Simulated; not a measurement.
# BIr under changes of volume

One of the cells (10.832 Å³/atom); the others are scaled copies at fixed shape and fractional positions:

```
Ir B
1.0
     3.04211    0.00000    0.00000
    -1.52105    2.63454    0.00000
     0.00000    0.00000    2.70297
Ir B
1 1
Direct
  0.66667 0.33333 0.00000
  0.00000 0.00000 0.50000
```

The cell comes from a database or a generator and needn't be the stable form of this composition.

```yaml
Program: an electronic-structure code
Functional: HSE06
Potentials_or_basis: built-in PAW
Cutoff: "420 eV (not typed: the program's choice for these potentials)"
k_mesh: 6 × 6 × 6
Occupations: fermi-dirac, width 0.05 eV
Spin: no spin polarisation
```

```csv
volume (Å³/atom),energy over the lowest point (meV/atom),pressure (GPa)
10.182,22.41,16.6
10.398,5.85,8.3
10.615,0.00,0.8
10.832,3.70,-5.9
11.048,15.90,-11.9
11.265,?,?
11.481,62.24,-22.0
```

Task: What does the run at 11.265 Å³/atom give?

Result: Energy over the lowest point 35.69 meV/atom; pressure -17.2 GPa.

Worked out: A Birch-Murnaghan fit of order 3 (a polynomial in V^(-2/3)) to the other rows has its minimum at 10.64 Å³/atom with B0 = V·E''(V) = 343 GPa and B' = 4.7 at fixed shape and positions, which overstates the stiffness. 

Energies are extrapolated to zero smearing.

Caveats: all runs use coarse meshes; the PAW data sets come from PBE, with cores solved anew for the run's functional, which leaves a small shift of forces and pressure; the thresholds are loose for stress.

Time and hardware: 7 timed runs behind this (HSE06 single point; inputs of 2 atoms) took 14 to 61 s of wall time each (median 20 s), on one NVIDIA H100 GPU, with 2 threads of AMD EPYC 7R13 (Zen 3). The hosts were shared, and the program was a development build.
